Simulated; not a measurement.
# SnTe: elastic constants

This session takes SnTe and sets out to compute the elastic constants.

The COD entry's cell or inner coordinates are ideal or old and differ from later refinements, so a difference from it is no clean test against experiment.

Method: DFT PBE, scalar-relativistic, plane waves, PAW.

1 further run of the same task is left out (set aside as unsound or not needed).

## Step 1: Starting point

It takes space group Fm-3m (No. 225, cubic). Conventional cell: a = 6.435 Å, b = 6.435 Å, c = 6.435 Å, α = 90.00°, β = 90.00°, γ = 90.00°. Around Sn (site symmetry m-3m) lie 6 Te at 3.22 Å. Te (site symmetry m-3m) is surrounded by 6 Sn at 3.22 Å.

Structure file:

```xyz
2
Lattice="0.0000 3.2175 3.2175 3.2175 0.0000 3.2175 3.2175 3.2175 0.0000" Properties=species:S:1:pos:R:3 pbc="T T T"
Sn    0.0000    0.0000    0.0000
Te    3.2175    3.2175    3.2175
```

This cell was relaxed beforehand with the same method: volume 33.31 Å³/atom, gap on the mesh 0.10 eV.

## Step 2: Elastic constants, atoms relaxed

The input, input.yaml:

```yaml
crystal:
  lattice:
    - [0.0, 3.2175366906, 3.2175366906]
    - [3.2175366906, 0.0, 3.2175366906]
    - [3.2175366906, 3.2175366906, 0.0]
  atoms:
    - { symbol: Sn, position: [0.0, 0.0, 0.0] }
    - { symbol: Te, position: [0.5, 0.5, 0.5] }
basis:
  ecutwfc: 240.0
kpoints:
  mp_grid: { grid: [10, 10, 10] }
hamiltonian:
  xc: pbe
scf:
  occupations: { method: gaussian, width: 0.01 }
output:
  forces: true
  stress: true
  eigenvalues: true
elastic:
  mode: relaxed_ion
```

Command:

```bash
> dft run input.yaml --threads 1 --pin off --max-ram 2560MiB --backend cpu --events-out ev --progress --plain --runs-dir out
```

**Question.** What will these runs give? Wanted: C11, C12, C44; B, G, E; Poisson ratio; Debye temperature.

**Answer**, as computed:

| quantity | value |
| --- | --- |
| C11, C12, C44 (relaxed-ion) | 119, 9, 20 GPa |
| B, G, E (Hill) (relaxed-ion) | 45, 31, 75 GPa |
| Poisson ratio (relaxed-ion) | 0.22 |
| Debye temperature | 229 K |

**Reading.** It is stable against strain: the least eigenvalue of C is 20 GPa. By Pugh's rule of thumb B/G = 1.48 (under 1.75) points to a brittle solid; Young's modulus ranges from about 53 to 118 GPa with direction. A measured Debye temperature of SnTe is 150 K (“Tin telluride: a weakly co-elastic metal”, 2010, arxiv:1011.1445); the calculated 229 K misses it by +52.6 %. So large a miss can be the level of theory's own, or it may mean another phase, state or a wrong row. Constants from two strain amplitudes disagree, so they are only loosely converged. Spin-orbit coupling is left out, which matters for the bands of Te. The settings are coarse, so take the values as rough. The compound is known to have a gap; a metallic result here is the functional's error, not the solid's nature.

**Sources of the measured values.**

“Tin telluride: a weakly co-elastic metal”, 2010, arxiv:1011.1445 reports, for a bulk crystal of SnTe: debye temperature 150 K.

Wall-clock times with 2 atoms in the input: PBE cell relaxation (2 runs), 20 to 43 s each on one thread of Arm Neoverse V2; PBE elastic-constant run, 60 s on one thread of Arm Neoverse N1. The times give a sense of scale, and aren't a controlled comparison. The hosts were shared, so the times are rough. The program was a development build.
